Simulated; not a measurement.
# TiPd: stress in a strained cell

TiPd is deformed so: zz strain of +1 %. What stress and forces result, by LAPW, PAW and all-electron datasets made for the crystal?

Computed with an electronic-structure code (DFT PBEsol, scalar-relativistic, unless a step's input says otherwise).

**1. The starting structure**

The structure is cubic, space group Pm-3m (No. 221). The conventional cell has a = 3.180 Å, b = 3.180 Å, c = 3.180 Å, α = 90.00°, β = 90.00°, γ = 90.00°. Around Ti (site symmetry m-3m) lie 8 Pd at 2.75 Å. Around Pd (site symmetry m-3m) lie 8 Ti at 2.75 Å.

Coordinates:

```
CELL_PARAMETERS angstrom
3.18000 0.00000 0.00000
0.00000 3.18000 0.00000
0.00000 0.00000 3.18000
ATOMIC_POSITIONS crystal
Ti 0.50000 0.50000 0.50000
Pd 0.00000 0.00000 0.00000
```

Atoms are numbered in the order of the input: Ti1, Pd2.

**2. The deformed structure**

Space group Pm-3m before, P4/mmm after.

**3. Full-potential LAPW**

input.yaml

```yaml
crystal:
  lattice:
    - [3.18, 0.0, 0.0]
    - [0.0, 3.18, 0.0]
    - [0.0, 0.0, 3.2118]
  atoms:
    - { symbol: Ti, position: [0.5, 0.5, 0.5] }
    - { symbol: Pd, position: [0.0, 0.0, 0.0] }
kpoints:
  mp_grid: { grid: [13, 13, 13] }
  band_path:
    path:
      - [0.0, 0.0, 0.0]
      - [0.0, 0.5, 0.0]
      - [0.5, 0.5, 0.0]
      - [0.0, 0.0, 0.0]
      - [0.0, 0.0, 0.5]
      - [0.0, 0.5, 0.5]
      - [0.5, 0.5, 0.5]
      - [0.0, 0.0, 0.5]
      - [0.0, 0.5, 0.0]
    npoints: 5
scf:
  occupations: { method: fermi_dirac, width: 0.08 }
hamiltonian:
  xc: pbesol
  pseudopotentials: { kind: all_electron, lapw: { basis_error: 0.0005 } }
output:
  forces: true
  stress: true
  eigenvalues: true
```

Launch:

```bash
> dft run input.yaml --threads 1 --pin off --max-ram 3072MiB --backend cpu --events-out ev --progress --plain --runs-dir out
```

Output (excerpt; [...] marks lines left out):

```text
LAPW: plane waves up to 8.421 Å⁻¹, error target 5.0e-4 eV per atom; small_component_spin mean_spin; Ti in spheres of 1.351 Å, 12 of its electrons in bands, Dirac shells []; Pd in spheres of 1.412 Å, 28 of its electrons in bands, Dirac shells []
[...]
Pseudopotentials: kind: all_electron
Pseudopotential: Ti, LAPW, valence charge 12, Koelling and Harmon's equation, gaussian nucleus
Pseudopotential: Pd, LAPW, valence charge 28, Koelling and Harmon's equation, gaussian nucleus
Functional definition: PBEsol
[...]
Crystal: 2 atoms, lattice volume = 32.479 Å³
Basis set: ecut = 270.18303579579543 eV, 341 PW (Γ), exchange–correlation at level 2
Bands: 24, of which v1, the nominal top of the filled ones, is band 20 counted from 1 (19 counted from 0)
Symmetry: 16 space group operations
Space group: P4/mmm (ITA 123), of the structure as read, at distance tolerance 3.2e-5 Å
k-points: 196 of 2197
[...]
SCF iter   1: F=—  HF=-160454.149867 eV  |F-HF|=—  |Δ(HF+E_count)|=         —  Δρ=1.82e-1  dr2=1.96e1  ethr=4.90e-2  ⟨swp⟩=2.0  Hψ=30672  notcnv=0
[...]
the basis was enlarged: its passes take 181.9 KiB over the memory plan, 1 of 1 planned eigensolver slots
[...]
SCF iter  12: F=-160449.015229 eV  HF=-160449.015229 eV  |F-HF|=5.70e-8  |Δ(HF+E_count)|=   1.14e-8  Δρ=6.85e-6  dr2=2.97e-8  ethr=2.86e-10  ⟨swp⟩=2.0  Hψ=14427  notcnv=0
[...]
NSCF: frozen V_eff on 41 k-points
SCF converged after 12 iterations
Free energy (F): -160449.015229 eV
[...]
E sigma→0 (E₀):  -160448.982151 eV
Entropy (-TS):   -0.066156 eV (-33.078 meV/atom)
Fermi energy:    17.568026 eV
[...]
--- Forces (eV/Å), atoms counted from 1 ---
  atom   1  Ti    -0.00000000     0.00000000     0.00000000
  atom   2  Pd     0.00000000     0.00000000     0.00000000
[...]
--- Stress (GPa, compression-positive) ---
       -8.278771       0.000000       0.000000
        0.000000      -8.278771       0.000000
        0.000000       0.000000      -8.034128
  P = ⅓ Tr σ = -8.1972 GPa (-81.972 kbar)
--- Band table (eV; the first three rows and the last of 196) ---
  k-point 0: bands = ["-307.8289", "-307.8289", "-307.8267", "-307.8172", "-307.8152", "-67.4027", "-39.7301", "-33.1260", "-33.1218", "-33.1218", "-16.0000", "-15.9848", "-15.9848", "10.2947", "12.5429", "12.5507", "14.5944", "14.5944", "14.6418", "17.9868", "18.0476", "19.6663", [...]
[...]
```

Run time: 46 s. Hardware: 1 thread of Intel Xeon Platinum 8488C (Sapphire Rapids), shared host; peak memory 0.78 GiB.

Read from it: pressure -8.20 GPa; no gap.

**4. PAW on the default files**

input.yaml

```yaml
crystal:
  lattice:
    - [3.18, 0.0, 0.0]
    - [0.0, 3.18, 0.0]
    - [0.0, 0.0, 3.2118]
  atoms:
    - { symbol: Ti, position: [0.5, 0.5, 0.5] }
    - { symbol: Pd, position: [0.0, 0.0, 0.0] }
kpoints:
  mp_grid: { grid: [13, 13, 13] }
scf:
  occupations: { method: fermi_dirac, width: 0.08 }
hamiltonian:
  xc: pbesol
  pseudopotentials: { kind: paw }
output:
  forces: true
  stress: true
  eigenvalues: true
  efg: { contact_densities: true }
```

Launch:

```bash
> dft run input.yaml --threads 1 --pin off --max-ram 3072MiB --backend cpu --events-out ev --progress --plain --runs-dir out
```

Output (excerpt; [...] marks lines left out):

```text
Pd: output.efg is read without spin–orbit coupling, which moves field gradients at and beside such atoms by some per cent and up to a factor of two; PAW files take it under magnetization.noncollinear and magnetization.spin_orbit
[...]
Pseudopotentials: kind: paw
Pseudopotential: Ti, paw, valence charge 12, recommended cutoff 420 eV (normal)
Pseudopotential: Pd, paw, valence charge 18, recommended cutoff 420 eV (normal)
[... 1 set-up line as earlier in the session ...]
[...]
Crystal: 2 atoms, lattice volume = 32.479 Å³
Basis set: ecut = 420 eV, 619 PW (Γ), exchange–correlation on 48×48×48 points (8 copies of the dense FFT grid, shifted against one another)
Bands: 19, of which v1, the nominal top of the filled ones, is band 15 counted from 1 (14 counted from 0)
[... 2 set-up lines as earlier in the session ...]
k-points: 196 of 2197
[...]
  atom   1  Ti     0.00000000     0.00000000     0.00000000
  atom   2  Pd    -0.00000000    -0.00000000     0.00000000
[...]
--- Stress (GPa, compression-positive) ---
       -8.254490       0.000000       0.000000
        0.000000      -8.254490       0.000000
        0.000000       0.000000      -8.009091
  P = ⅓ Tr σ = -8.1727 GPa (-81.727 kbar)
--- PAW observables at the nuclei: V_zz in 10²¹ V/m², potentials from the cell's mean, atoms counted from 1 ---
  atom   1  Ti V_zz =    +0.046548   η = 0.0000   by run symmetry: allowed
            electrostatic potential = -2534.005320 V   contact ρ = 56642.168593 e/Å³
  atom   2  Pd V_zz =    +0.124033   η = 0.0000   by run symmetry: allowed
            electrostatic potential = -7250.767075 V   contact ρ = 864383.265751 e/Å³
--- Band table (eV; the first three rows and the last of 196) ---
  k-point 0: bands = ["-68.4019", "-40.7160", "-34.1208", "-34.1166", "-34.1166", "-16.9846", "-16.9694", "-16.9694", "9.3093", "11.5593", "11.5671", "13.6081", "13.6081", "13.6555", "17.0001", "17.0609", "18.6805", "18.6805", "18.6848"]
[...]
```

Wall time 5.3 s (1 thread of Intel Xeon Platinum 8488C (Sapphire Rapids), shared host); peak memory 0.47 GiB.

Read from it: pressure -8.17 GPa; no gap; Vzz Ti1 0.05 (η = 0.00), Pd2 0.12 (η = 0.00) (10²¹ V/m²).

**5. Datasets made for this crystal**

input.yaml: that of step 4 with these lines changed.

```diff
@@ -14,3 +14,3 @@
   xc: pbesol
-  pseudopotentials: { kind: paw }
+  pseudopotentials: { kind: all_electron, datasets: crystal }
 output:
```

Launch:

```bash
> dft run input.yaml --threads 1 --pin off --max-ram 3072MiB --backend cpu --events-out ev --progress --plain --runs-dir out
```

Output (excerpt; [...] marks lines left out):

```text
[...]
band count auto-derived: 13 (N_el = 14.0; filled up to band 7; 11 by the electrons, moments and atoms)
Pd: output.efg is read without spin–orbit coupling, which moves field gradients at and beside such atoms by some per cent and up to a factor of two; PAW files take it under magnetization.noncollinear and magnetization.spin_orbit
[...]
[... 1 set-up line as earlier in the session ...]
Pseudopotential: Ti, paw, valence charge 12, recommended cutoff 260 eV (normal), Koelling and Harmon's equation, gaussian nucleus
Pseudopotential: Pd, paw, valence charge 18, recommended cutoff 260 eV (normal), Koelling and Harmon's equation, gaussian nucleus
[... 1 set-up line as earlier in the session ...]
[...]
Crystal: 2 atoms, lattice volume = 32.479 Å³
Basis set: ecut = 260 eV, 305 PW (Γ), exchange–correlation on 36×36×36 points (8 copies of the dense FFT grid, shifted against one another)
[...]
  atom   1  Ti     0.00000000     0.00000000     0.00000000
  atom   2  Pd    -0.00000000     0.00000000     0.00000000
[...]
--- Stress (GPa, compression-positive) ---
       -8.274304       0.000000       0.000000
        0.000000      -8.274304       0.000000
        0.000000       0.000000      -8.029532
  P = ⅓ Tr σ = -8.1927 GPa (-81.927 kbar)
  It holds what live shells' own plane waves past their cutoff add
--- PAW observables at the nuclei: V_zz in 10²¹ V/m², potentials from the cell's mean, atoms counted from 1 ---
  atom   1  Ti V_zz =    +0.053756   η = 0.0000   by run symmetry: allowed
            electrostatic potential = -2532.553182 V   contact ρ = 56689.103724 e/Å³
  atom   2  Pd V_zz =    +0.117633   η = 0.0000   by run symmetry: allowed
            electrostatic potential = -7248.974147 V   contact ρ = 864385.217367 e/Å³
--- Band table (eV; the first three rows and the last of 196) ---
  k-point 0: bands = ["10.2947", "12.5428", "12.5505", "14.5945", "14.5945", "14.6418", "17.9869", "18.0477", "19.6663", "19.6663", "19.6707"]
[...]
```

Wall time 16 s (1 thread of Intel Xeon Platinum 8488C (Sapphire Rapids), shared host); peak memory 0.64 GiB.

This run gives: pressure -8.19 GPa; no gap; Vzz Ti1 0.05 (η = 0.00), Pd2 0.12 (η = 0.00) (10²¹ V/m²).

**6. Side by side**

Stress (GPa, compression positive):

```
          method     xx     yy     zz    yz    xz    xy
            LAPW  -8.28  -8.28  -8.03  0.00  0.00  0.00
             PAW  -8.25  -8.25  -8.01  0.00  0.00  0.00
crystal datasets  -8.27  -8.27  -8.03  0.00  0.00  0.00
```

```
          method  pressure (GPa)  Vzz Ti1 (10²¹ V/m²)  Vzz Pd2 (10²¹ V/m²)  SCF cycles, all passes
            LAPW           -8.20                    –                    –                      12
             PAW           -8.17                 0.05                 0.12                       6
crystal datasets           -8.19                 0.05                 0.12                      11
```

**7. Outcome**

```
                                 quantity                                              value
                                 pressure  LAPW -8.20, PAW -8.17, crystal datasets -8.19 GPa
largest shear or deviatoric stress (LAPW)                                           0.16 GPa
```

In words: The largest part of the stress beyond the pressure is 0.16 GPa in size, in the zz component; the atoms are carried along and not relaxed. No run of the undeformed cell stands beside it, so the pressure holds what the given cell had before the change. PAW: stress within 0.03 GPa of LAPW. Crystal datasets: stress within 0.01 GPa of LAPW.
